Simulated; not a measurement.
# C₃H₈Cl₃NTi: one molecule under many settings

Aim: run C₃H₈Cl₃NTi under a spread of inputs, and see what each costs and gives.

Computed with an electronic-structure code, Gaussian basis. Level: the settings change from run to run.

### Step 1. The relaxed structure

The geometry comes from an earlier relaxation with PBE0-D4 in a triple-zeta def2 set; it is a stationary point, not always the lowest conformer.

16 atoms, charge 0, spin multiplicity 1.

Atoms are counted from 1 here; the program's logs count them from 0.

Bond lengths: C1–C2 1.518 Å, C1–H9 1.092 Å, C1–H10 1.092 Å, C1–H11 1.091 Å, C2–N3 1.457 Å, C2–H12 1.098 Å, C2–H13 1.098 Å, N3–C4 1.442 Å, N3–Ti5 1.824 Å, C4–H14 1.089 Å, C4–H15 1.095 Å, C4–H16 1.097 Å, Ti5–Cl6 2.188 Å, Ti5–Cl7 2.206 Å, Ti5–Cl8 2.207 Å. Angles: C2–C1–H9 109.8°, C2–C1–H10 110.4°, C2–C1–H11 111.7°, H9–C1–H10 108.3°, H9–C1–H11 107.7°, H10–C1–H11 108.7°, C1–C2–N3 113.6°, C1–C2–H12 109.0°, C1–C2–H13 111.3°, N3–C2–H12 108.6°, N3–C2–H13 108.4°, H12–C2–H13 105.6°, C2–N3–C4 116.3°, C2–N3–Ti5 111.6°, C4–N3–Ti5 132.1°, N3–C4–H14 110.2°, N3–C4–H15 111.2°, N3–C4–H16 110.2° and more.

### Step 2. wB97X-V/def2-mTZVP

Set apart from the defaults: charge +1, multiplicity 2.

Input file in.yaml:

```yaml
crystal:
  periodic: [false, false, false]
  atoms:
    - {symbol: C, position_ang: [-0.220743, -1.312804, -1.444295]}
    - {symbol: C, position_ang: [0.707302, -0.573610, -0.498047]}
    - {symbol: N, position_ang: [0.007397, 0.220457, 0.502926]}
    - {symbol: C, position_ang: [-0.725296, -0.515780, 1.502714]}
    - {symbol: Ti, position_ang: [0.302032, 2.005684, 0.271291]}
    - {symbol: Cl, position_ang: [-0.874624, 3.070753, 1.778070]}
    - {symbol: Cl, position_ang: [2.462813, 2.365270, 0.532338]}
    - {symbol: Cl, position_ang: [-0.319607, 2.534321, -1.779361]}
    - {symbol: H, position_ang: [0.364720, -1.849746, -2.193175]}
    - {symbol: H, position_ang: [-0.877327, -0.610133, -1.960702]}
    - {symbol: H, position_ang: [-0.836460, -2.043570, -0.917104]}
    - {symbol: H, position_ang: [1.357606, 0.091475, -1.081462]}
    - {symbol: H, position_ang: [1.382715, -1.267200, 0.020463]}
    - {symbol: H, position_ang: [-1.139534, 0.166323, 2.243437]}
    - {symbol: H, position_ang: [-1.551325, -1.078374, 1.055332]}
    - {symbol: H, position_ang: [-0.062369, -1.225867, 2.012076]}
basis:
  gaussian: {orbitals: def2-mTZVP}
total_charge: 1
magnetization: {spin_polarized: true, initial_magnetization: 1}
hamiltonian: {xc: {name: wB97X-V}}
output: {forces: true}
```

Started as:

```sh
$ dft run in.yaml --threads 4 --pin off --events-out ev --progress --plain --max-ram 41984MiB --backend cpu
```

What it wrote:

```text
Functional definition: wB97X-V
  name "wB97X-V"
  cite "Mardirossian & Head-Gordon, Phys. Chem. Chem. Phys. 16, 9904 (2014) doi:10.1039/C3CP54374A"
  cite "Becke, J. Chem. Phys. 107, 8554 (1997) doi:10.1063/1.475007"
  cite "Vydrov & Van Voorhis, J. Chem. Phys. 133, 244103 (2010) doi:10.1063/1.3521275"
  parameter omega = 0.3/bohr
  parameter cx = 0.167
  parameter cx1 = 0.603
  parameter cx2 = 1.194
  parameter css0 = 0.556
  parameter css1 = -0.257
  parameter cos0 = 1.219
  parameter cos1 = -1.850
  parameter b = 6.0
  parameter c = 0.01
  exchange = spin_sum(e_x_unif_sr(omega)*poly(b97_u_x, 1 - cx, cx1, cx2)) + cx*exact_x_sr(omega) + exact_x_lr(omega)
  correlation = spin_sum(e_c_pw_same_spin*poly(b97_u_same, css0, css1))
      + integral(e_c_pw_opposite_spin*poly(b97_u_opposite, cos0, cos1)) + vv10(b, c)
1867 factors; integrals over basis functions are off by at most 9.8e-4 eV
508 factors; integrals over basis functions are off by at most 5.5e-6 eV
mean field evaluation 1: about -65388.0413 eV, gradient 5.4e1 eV
mean field evaluation 2: about -65260.8873 eV, gradient 2.2e2 eV
mean field evaluation 4: about -65401.2435 eV, gradient 1.8e1 eV
mean field evaluation 8: about -65403.2548 eV, gradient 8.9e-1 eV
mean field evaluation 16: about -65403.5145 eV, gradient 1.5e-1 eV
mean field evaluation 32: about -65403.5148 eV, gradient 2.3e-5 eV
mean field -65403.51481663 eV, -2403.5348374165 hartree, gradient 2.3e-5 eV, S^2 0.758889; 0 other end points of the search recorded, 0 dependent functions left out
the calculation of the forces begins
reference -65403.51481381 eV, -2403.5348373130 hartree; 53, 52 occupied and 146, 147 virtual orbitals, 1867 factors
Total energy: -65403.51481381 eV, -2403.5348373130 hartree
Atom 0 at    -0.220743    -1.312804    -1.444295 Å, force    -0.659954    -0.275331    -0.149725 eV/Å
Atom 1 at     0.707302    -0.573610    -0.498047 Å, force     0.868572     0.238413    -0.220437 eV/Å
Atom 2 at     0.007397     0.220457     0.502926 Å, force    -0.629209    -4.461253     0.409850 eV/Å
Atom 3 at    -0.725296    -0.515780     1.502714 Å, force    -0.194435     0.399466     0.626920 eV/Å
Atom 4 at     0.302032     2.005684     0.271291 Å, force     0.948000     5.410837    -0.723202 eV/Å
Atom 5 at    -0.874624     3.070753     1.778070 Å, force     0.482552    -0.512124    -0.641411 eV/Å
Atom 6 at     2.462813     2.365270     0.532338 Å, force    -1.059993    -0.313966    -0.033582 eV/Å
Atom 7 at    -0.319607     2.534321    -1.779361 Å, force     0.194065    -0.386954     0.988537 eV/Å
Atom 8 at     0.364720    -1.849746    -2.193175 Å, force     0.106517     0.095359     0.081027 eV/Å
Atom 9 at    -0.877327    -0.610133    -1.960702 Å, force     0.003137     0.010758    -0.057550 eV/Å
Atom 10 at    -0.836460    -2.043570    -0.917104 Å, force     0.023552    -0.042776    -0.016980 eV/Å
Atom 11 at     1.357606     0.091475    -1.081462 Å, force    -0.037443     0.021691    -0.010446 eV/Å
Atom 12 at     1.382715    -1.267200     0.020463 Å, force    -0.137835    -0.033537     0.160545 eV/Å
Atom 13 at    -1.139534     0.166323     2.243437 Å, force    -0.024561     0.014196    -0.015082 eV/Å
Atom 14 at    -1.551325    -1.078374     1.055332 Å, force     0.036591    -0.068512    -0.218797 eV/Å
Atom 15 at    -0.062369    -1.225867     2.012076 Å, force     0.080446    -0.096266    -0.179667 eV/Å
Dipole moment:    -0.227528    -1.555506     0.155417 e Å
```

Run time: 31 s. Hardware: 4 threads of AMD EPYC 7R13, shared host; peak memory 1.6 GiB.

Largest force 5.541 eV/Å, ⟨S²⟩ 0.759.

### Step 3. revPBE0/cc-pVTZ-DK

This run has finite nuclei, high accuracy.

in.yaml: that of step 2 with these lines changed.

```diff
@@ -20,6 +20,4 @@
 basis:
-  gaussian: {orbitals: def2-mTZVP}
-total_charge: 1
-magnetization: {spin_polarized: true, initial_magnetization: 1}
-hamiltonian: {xc: {name: wB97X-V}}
-output: {forces: true}
+  gaussian: {orbitals: cc-pVTZ-DK, nuclear_model: gaussian}
+hamiltonian: {xc: {name: revPBE0}}
+accuracy: high
```

Started as:

```sh
$ dft run in.yaml --threads 4 --pin off --events-out ev --progress --plain --max-ram 41984MiB --backend cuda --devices 0, --max-vram 37GiB
```

What it wrote:

```text
Functional definition: revPBE0
  name "revPBE0"
  cite "Zhang & Yang, Phys. Rev. Lett. 80, 890 (1998) doi:10.1103/PhysRevLett.80.890"
  cite "Adamo & Barone, J. Chem. Phys. 110, 6158 (1999) doi:10.1063/1.478522"
  cite "Perdew, Burke & Ernzerhof, Phys. Rev. Lett. 77, 3865 (1996) doi:10.1103/PhysRevLett.77.3865"
  parameter a = 0.25
  parameter kappa = 1.245
  parameter beta = 0.06672455060314922
  exchange = (1 - a)*pbe_x(kappa = kappa, mu = beta*pi^2/3) + a*exact_x
  correlation = pbe_c(beta = beta)
7323 factors; integrals over basis functions are off by at most 1.5e-8 eV
mean field evaluation 1: about -65639.6063 eV, gradient 7.0e1 eV
mean field evaluation 2: about -65538.8706 eV, gradient 2.5e2 eV
mean field evaluation 4: about -65646.6781 eV, gradient 4.6e1 eV
mean field evaluation 8: about -65650.5517 eV, gradient 8.5e-1 eV
mean field evaluation 16: about -65650.7786 eV, gradient 9.9e-4 eV
mean field -65650.77856195 eV, -2412.6216124559 hartree, gradient 6.7e-8 eV, S^2 0.000000; 0 other end points of the search recorded, 0 dependent functions left out
reference -65650.77856848 eV, -2412.6216126956 hartree; 53, 53 occupied and 349, 349 virtual orbitals, 7323 factors
Total energy: -65650.77856848 eV, -2412.6216126956 hartree
Relativity: scalar
```

Run time: 13 s. Hardware: 1 × H100 (card shared with other runs) with 4 threads of AMD EPYC 7R13, shared host; peak host memory 1.8 GiB.

### Step 4. B2GP-PLYP/def2-mTZVPP

Options: charge -1, multiplicity 2, finite nuclei, the search for lower states set to light.

in.yaml: that of step 3 with these lines changed.

```diff
@@ -20,4 +20,6 @@
 basis:
-  gaussian: {orbitals: cc-pVTZ-DK, nuclear_model: gaussian}
-hamiltonian: {xc: {name: revPBE0}}
-accuracy: high
+  gaussian: {orbitals: def2-mTZVPP, nuclear_model: gaussian}
+total_charge: -1
+magnetization: {spin_polarized: true, initial_magnetization: 1}
+hamiltonian: {xc: {name: B2GP-PLYP}}
+scf: {lower_state_search: light}
```

Started as:

```sh
$ dft run in.yaml --threads 4 --pin off --events-out ev --progress --plain --max-ram 41984MiB --backend cpu
```

What it wrote:

```text
Functional definition: B2GP-PLYP
  name "B2GP-PLYP"
  cite "Karton, Tarnopolsky, Lamère, Schatz & Martin, J. Phys. Chem. A 112, 12868 (2008) doi:10.1021/jp801805p"
  cite "Becke, Phys. Rev. A 38, 3098 (1988) doi:10.1103/PhysRevA.38.3098"
  cite "Lee, Yang & Parr, Phys. Rev. B 37, 785 (1988) doi:10.1103/PhysRevB.37.785"
  parameter a = 0.65
  parameter c = 0.36
  exchange = (1 - a)*b88_x + a*exact_x
  correlation = (1 - c)*lyp_c + c*(mp2_os + mp2_ss)
2191 factors; integrals over basis functions are off by at most 1.0e-3 eV
mean field evaluation 1: about -65374.9233 eV, gradient 3.2e1 eV
mean field evaluation 2: about -65374.9970 eV, gradient 3.2e1 eV
mean field evaluation 4: about -65379.8304 eV, gradient 6.5e0 eV
mean field evaluation 8: about -65380.0642 eV, gradient 9.0e-1 eV
mean field evaluation 16: about -65380.0894 eV, gradient 7.8e-2 eV
mean field evaluation 32: about -65380.0906 eV, gradient 4.5e-3 eV
mean field evaluation 64: about -65380.0906 eV, gradient 2.2e-5 eV
mean field evaluation 96: about -65379.9791 eV, gradient 1.9e0 eV
mean field -65380.09058341 eV, -2402.6740127234 hartree, gradient 7.7e-7 eV, S^2 0.753507; 6 other end points of the search recorded, 0 dependent functions left out
24 core orbitals not correlated: weight in the atoms' cores, before any rotation towards them, 1.000 or more for the frozen orbitals, at most 0.000 for the correlated occupied ones
reference -65380.09073917 eV, -2402.6740184471 hartree; 30, 29 occupied and 181, 182 virtual orbitals, 2191 factors
second order -45.15994970 eV of doubles, -0.00000000 eV of singles
Total energy: -65396.34832106 eV, -2403.2714735619 hartree
```

Run time: 62 s. Hardware: 4 threads of AMD EPYC 7R13, shared host; peak memory 1.5 GiB.

⟨S²⟩ 0.754.

(Part 1 of 2 ends here.)
